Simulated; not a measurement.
# C₂H₈AlB: single points with varied inputs

How do the results and run time of C₂H₈AlB respond when the settings are drawn wide?

The runs use an electronic-structure code, Gaussian basis; the settings change from run to run.

**1. The geometry**

The structure was relaxed beforehand with PBE0-D4 in a triple-zeta def2 set.

SMILES `CC[BH][AlH2]`, 12 atoms, charge 0, spin multiplicity 1.

Atoms are counted from 1 here; the program's logs count them from 0.

Bond lengths: C1–C2 1.523 Å, C1–H5 1.095 Å, C1–H6 1.093 Å, C1–H7 1.094 Å, C2–B3 1.558 Å, C2–H8 1.105 Å, C2–H9 1.100 Å, B3–Al4 2.131 Å, B3–H10 1.207 Å, Al4–H11 1.597 Å, Al4–H12 1.597 Å. Angles: C2–C1–H5 111.0°, C2–C1–H6 112.6°, C2–C1–H7 111.0°, H5–C1–H6 107.2°, H5–C1–H7 107.5°, H6–C1–H7 107.3°, C1–C2–B3 118.8°, C1–C2–H8 110.4°, C1–C2–H9 111.2°, B3–C2–H8 103.4°, B3–C2–H9 109.0°, H8–C2–H9 102.5°, C2–B3–Al4 125.8°, C2–B3–H10 115.1°, Al4–B3–H10 119.1°, B3–Al4–H11 121.7°, B3–Al4–H12 121.5°, H11–Al4–H12 116.7°.

**2. B3LYP5/cc-pVTZ**

Options: a point charge of 0.50 e beside it.

Contents of in.yaml:

```yaml
crystal:
  periodic: [false, false, false]
  atoms:
    - {symbol: C, position_ang: [-0.617044, 1.363287, -0.364938]}
    - {symbol: C, position_ang: [0.019968, 0.750962, 0.875019]}
    - {symbol: B, position_ang: [0.608855, -0.689123, 0.784640]}
    - {symbol: Al, position_ang: [0.432920, -2.004178, -0.882427]}
    - {symbol: H, position_ang: [-1.424137, 0.729499, -0.745906]}
    - {symbol: H, position_ang: [-1.044559, 2.350937, -0.173249]}
    - {symbol: H, position_ang: [0.117239, 1.477736, -1.167436]}
    - {symbol: H, position_ang: [-0.720742, 0.674587, 1.691831]}
    - {symbol: H, position_ang: [0.778738, 1.421309, 1.303867]}
    - {symbol: H, position_ang: [1.183021, -1.070163, 1.775232]}
    - {symbol: H, position_ang: [-0.814180, -2.987256, -1.048214]}
    - {symbol: H, position_ang: [1.556920, -2.072899, -2.014221]}
basis:
  gaussian: {orbitals: cc-pVTZ, point_charges: [{charge: 0.50, position_ang: [4.150, 0.384, 0.193]}]}
hamiltonian: {xc: {name: B3LYP5}}
output: {forces: true}
```

On the command line:

```console
$ dft run in.yaml --threads 2 --pin off --events-out ev --progress --plain --max-ram 4352MiB
```

The program printed, shortened:

```text
Functional definition: B3LYP5
  name "B3LYP5"
  cite "Stephens, Devlin, Chabalowski & Frisch, J. Phys. Chem. 98, 11623 (1994) doi:10.1021/j100096a001"
  cite "Becke, Phys. Rev. A 38, 3098 (1988) doi:10.1103/PhysRevA.38.3098"
  cite "Lee, Yang & Parr, Phys. Rev. B 37, 785 (1988) doi:10.1103/PhysRevB.37.785"
  cite "Vosko, Wilk & Nusair, Can. J. Phys. 58, 1200 (1980) doi:10.1139/p80-159"
[...]
1305 factors; their error is unknown
[...]
mean field -9474.79247336 eV, -348.1922011509 hartree, gradient 5.5e-5 eV, S^2 0.000000; 0 other end points of the search recorded, 0 dependent functions left out
[...]
reference -9474.79278459 eV, -348.1922125884 hartree; 19, 19 occupied and 217, 217 virtual orbitals, 1305 factors
Total energy: -9474.79278459 eV, -348.1922125884 hartree
Atom 0 at    -0.617044     1.363287    -0.364938 Å, force    -0.130349     0.144369    -0.192163 eV/Å
Atom 1 at     0.019968     0.750962     0.875019 Å, force     0.073047    -0.098635     0.173616 eV/Å
Atom 2 at     0.608855    -0.689123     0.784640 Å, force     0.012445    -0.115356     0.101834 eV/Å
Atom 3 at     0.432920    -2.004178    -0.882427 Å, force    -0.155788    -0.190394    -0.103599 eV/Å
Atom 4 at    -1.424137     0.729499    -0.745906 Å, force     0.043775     0.055768     0.014488 eV/Å
Atom 5 at    -1.044559     2.350937    -0.173249 Å, force     0.021306    -0.057866    -0.020099 eV/Å
Atom 6 at     0.117239     1.477736    -1.167436 Å, force    -0.046792     0.015057    -0.006873 eV/Å
Atom 7 at    -0.720742     0.674587     1.691831 Å, force     0.043647     0.031491    -0.003814 eV/Å
Atom 8 at     0.778738     1.421309     1.303867 Å, force    -0.035071     0.052489     0.045350 eV/Å
Atom 9 at     1.183021    -1.070163     1.775232 Å, force     0.022340     0.060110    -0.067507 eV/Å
Atom 10 at    -0.814180    -2.987256    -1.048214 Å, force     0.092638     0.078037     0.019137 eV/Å
Atom 11 at     1.556920    -2.072899    -2.014221 Å, force     0.059859     0.046335     0.045863 eV/Å
Dipole moment:    -0.234051     0.177997     0.129488 e Å
```

Run time: 7 s. Hardware: 2 threads of Arm Neoverse V1, shared host; peak memory 0.57 GiB.

Largest force 0.273 eV/Å, dipole 1.54 D.

**3. LC-wPBE/def2-SVPD**

This run has atoms shaken by 0.08 Å.

Contents of in.yaml:

```yaml
crystal:
  periodic: [false, false, false]
  atoms:
    - {symbol: C, position_ang: [-0.622399, 1.456607, -0.276418]}
    - {symbol: C, position_ang: [0.076816, 0.766010, 0.812057]}
    - {symbol: B, position_ang: [0.694222, -0.844382, 0.880058]}
    - {symbol: Al, position_ang: [0.466675, -1.846170, -0.922225]}
    - {symbol: H, position_ang: [-1.471801, 0.741100, -0.719102]}
    - {symbol: H, position_ang: [-1.089388, 2.328727, -0.111835]}
    - {symbol: H, position_ang: [0.128478, 1.456157, -1.222508]}
    - {symbol: H, position_ang: [-0.743503, 0.665796, 1.855080]}
    - {symbol: H, position_ang: [0.787738, 1.483860, 1.331162]}
    - {symbol: H, position_ang: [1.158909, -1.164078, 1.887377]}
    - {symbol: H, position_ang: [-0.620069, -2.893440, -1.110667]}
    - {symbol: H, position_ang: [1.520490, -2.055803, -2.065276]}
basis:
  gaussian: {orbitals: def2-SVPD}
hamiltonian: {xc: {name: LC-wPBE}}
```

The command is unchanged.

The program printed, shortened:

```text
Functional definition: LC-wPBE
  name "LC-wPBE"
  cite "Vydrov & Scuseria, J. Chem. Phys. 125, 234109 (2006) doi:10.1063/1.2409292"
  cite "Heyd & Scuseria, J. Chem. Phys. 120, 7274 (2004) doi:10.1063/1.1668634"
  cite "Ernzerhof & Perdew, J. Chem. Phys. 109, 3313 (1998) doi:10.1063/1.476928"
  cite "Perdew, Burke & Ernzerhof, Phys. Rev. Lett. 77, 3865 (1996) doi:10.1103/PhysRevLett.77.3865"
  parent pbe
[...]
1238 factors; their error is unknown
663 factors; integrals over basis functions are off by at most 1.5e-5 eV
[...]
mean field -9466.38021314 eV, -347.8830562898 hartree, gradient 4.9e-5 eV, S^2 0.000000; 0 other end points of the search recorded, 0 dependent functions left out
reference -9466.38021315 eV, -347.8830562901 hartree; 19, 19 occupied and 129, 129 virtual orbitals, 1238 factors
Total energy: -9466.38021315 eV, -347.8830562901 hartree
```

Run time: 3.1 s. Hardware: 2 threads of Arm Neoverse V1, shared host.

**4. BHLYP/def2-TZVP**

Set apart from the defaults: coordinates scaled by 1.12, density fitting with def2-universal-jkfit, D3(BJ) dispersion.

Contents of in.yaml:

```yaml
crystal:
  periodic: [false, false, false]
  atoms:
    - {symbol: C, position_ang: [-0.691090, 1.526882, -0.408730]}
    - {symbol: C, position_ang: [0.022364, 0.841077, 0.980021]}
    - {symbol: B, position_ang: [0.681918, -0.771817, 0.878797]}
    - {symbol: Al, position_ang: [0.484870, -2.244679, -0.988318]}
    - {symbol: H, position_ang: [-1.595034, 0.817039, -0.835414]}
    - {symbol: H, position_ang: [-1.169906, 2.633050, -0.194039]}
    - {symbol: H, position_ang: [0.131308, 1.655065, -1.307528]}
    - {symbol: H, position_ang: [-0.807231, 0.755538, 1.894851]}
    - {symbol: H, position_ang: [0.872186, 1.591866, 1.460332]}
    - {symbol: H, position_ang: [1.324984, -1.198583, 1.988260]}
    - {symbol: H, position_ang: [-0.911882, -3.345726, -1.173999]}
    - {symbol: H, position_ang: [1.743751, -2.321647, -2.255927]}
basis:
  gaussian: {orbitals: def2-TZVP, fitting: {mean_field: def2-universal-jkfit}}
hamiltonian: {xc: {name: BHLYP}, dispersion: d3bj}
output: {forces: true}
```

Launched as before.

The program printed, shortened:

```text
Functional definition: BHLYP
  name "BHLYP"
  cite "Becke, J. Chem. Phys. 98, 1372 (1993) doi:10.1063/1.464304"
  cite "Becke, Phys. Rev. A 38, 3098 (1988) doi:10.1103/PhysRevA.38.3098"
  cite "Lee, Yang & Parr, Phys. Rev. B 37, 785 (1988) doi:10.1103/PhysRevB.37.785"
[...]
497 factors; integrals over basis functions are off by at most 8.4e-1 eV
[...]
mean field -9472.73969482 eV, -348.1167629309 hartree, gradient 7.0e-5 eV, S^2 0.000000; 0 other end points of the search recorded, 0 dependent functions left out
[...]
reference -9472.73992892 eV, -348.1167715341 hartree; 19, 19 occupied and 159, 159 virtual orbitals, 497 factors
Total energy: -9473.03013595 eV, -348.1274364459 hartree
Atom 0 at    -0.691090     1.526882    -0.408730 Å, force    -0.085196     0.011801    -0.311937 eV/Å
Atom 1 at     0.022364     0.841077     0.980021 Å, force    -0.142955     0.229456     0.949558 eV/Å
Atom 2 at     0.681918    -0.771817     0.878797 Å, force    -0.160733     1.133489     0.747264 eV/Å
Atom 3 at     0.484870    -2.244679    -0.988318 Å, force    -0.034178    -0.146840    -0.230342 eV/Å
Atom 4 at    -1.595034     0.817039    -0.835414 Å, force     2.539420     1.902730     1.270155 eV/Å
Atom 5 at    -1.169906     2.633050    -0.194039 Å, force     1.394557    -3.134679    -0.466230 eV/Å
Atom 6 at     0.131308     1.655065    -1.307528 Å, force    -2.220528    -0.406446     2.572617 eV/Å
Atom 7 at    -0.807231     0.755538     1.894851 Å, force     2.070323     0.276812    -2.563248 eV/Å
Atom 8 at     0.872186     1.591866     1.460332 Å, force    -2.291614    -1.990109    -1.483901 eV/Å
Atom 9 at     1.324984    -1.198583     1.988260 Å, force    -1.218430     0.851379    -2.056682 eV/Å
Atom 10 at    -0.911882    -3.345726    -1.173999 Å, force     1.484032     1.179783     0.212041 eV/Å
Atom 11 at     1.743751    -2.321647    -2.255927 Å, force    -1.334697     0.092624     1.360705 eV/Å
Dipole moment:    -0.015822     0.186351     0.150510 e Å
```

It took 2.8 s on 2 threads of Arm Neoverse V1, shared host.

Largest force 3.462 eV/Å, dipole 1.15 D.

**5. B97/def2-SVPD**

This run has multiplicity 3.

Contents of in.yaml:

```yaml
crystal:
  periodic: [false, false, false]
  atoms:
    - {symbol: C, position_ang: [-0.617044, 1.363287, -0.364938]}
    - {symbol: C, position_ang: [0.019968, 0.750962, 0.875019]}
    - {symbol: B, position_ang: [0.608855, -0.689123, 0.784640]}
    - {symbol: Al, position_ang: [0.432920, -2.004178, -0.882427]}
    - {symbol: H, position_ang: [-1.424137, 0.729499, -0.745906]}
    - {symbol: H, position_ang: [-1.044559, 2.350937, -0.173249]}
    - {symbol: H, position_ang: [0.117239, 1.477736, -1.167436]}
    - {symbol: H, position_ang: [-0.720742, 0.674587, 1.691831]}
    - {symbol: H, position_ang: [0.778738, 1.421309, 1.303867]}
    - {symbol: H, position_ang: [1.183021, -1.070163, 1.775232]}
    - {symbol: H, position_ang: [-0.814180, -2.987256, -1.048214]}
    - {symbol: H, position_ang: [1.556920, -2.072899, -2.014221]}
basis:
  gaussian: {orbitals: def2-SVPD}
magnetization: {spin_polarized: true, initial_magnetization: 2}
hamiltonian: {xc: {name: B97}}
output: {forces: true}
```

The command is unchanged.

The program printed, shortened:

```text
Functional definition: B97
  name "B97"
  cite "Becke, J. Chem. Phys. 107, 8554 (1997) doi:10.1063/1.475007"
[...]
      + integral(e_c_pw_opposite_spin*poly(b97_u_opposite, cos0, cos1, cos2))
1247 factors; their error is unknown
[...]
mean field -9467.77277545 eV, -347.9342320110 hartree, gradient 2.9e-6 eV, S^2 2.005355; 3 other end points of the search recorded, 0 dependent functions left out
[...]
reference -9467.77281166 eV, -347.9342333417 hartree; 20, 18 occupied and 128, 130 virtual orbitals, 1247 factors
Total energy: -9467.77281166 eV, -347.9342333417 hartree
Atom 0 at    -0.617044     1.363287    -0.364938 Å, force    -0.076833     0.279108     0.002238 eV/Å
Atom 1 at     0.019968     0.750962     0.875019 Å, force    -0.826256     0.095472    -0.395580 eV/Å
Atom 2 at     0.608855    -0.689123     0.784640 Å, force     0.502751     0.606046     1.092733 eV/Å
Atom 3 at     0.432920    -2.004178    -0.882427 Å, force     0.089876    -0.259023    -0.111708 eV/Å
Atom 4 at    -1.424137     0.729499    -0.745906 Å, force    -0.262889    -0.156489    -0.080232 eV/Å
Atom 5 at    -1.044559     2.350937    -0.173249 Å, force    -0.131098     0.259313     0.034724 eV/Å
Atom 6 at     0.117239     1.477736    -1.167436 Å, force     0.231748     0.045550    -0.214073 eV/Å
Atom 7 at    -0.720742     0.674587     1.691831 Å, force    -0.355835     0.043964    -0.009936 eV/Å
Atom 8 at     0.778738     1.421309     1.303867 Å, force     0.479617     0.095796    -0.189683 eV/Å
Atom 9 at     1.183021    -1.070163     1.775232 Å, force     0.359149    -1.209278    -0.322899 eV/Å
Atom 10 at    -0.814180    -2.987256    -1.048214 Å, force    -0.082296     0.093816     0.113964 eV/Å
Atom 11 at     1.556920    -2.072899    -2.014221 Å, force     0.072068     0.105725     0.080452 eV/Å
Dipole moment:    -0.079032    -0.031108    -0.173162 e Å
```

Wall time 28 s (2 threads of Arm Neoverse V1, shared host); peak memory 0.51 GiB.

Largest force 1.347 eV/Å, dipole 0.93 D, ⟨S²⟩ 2.005.

(Part 1 of 2 ends here.)
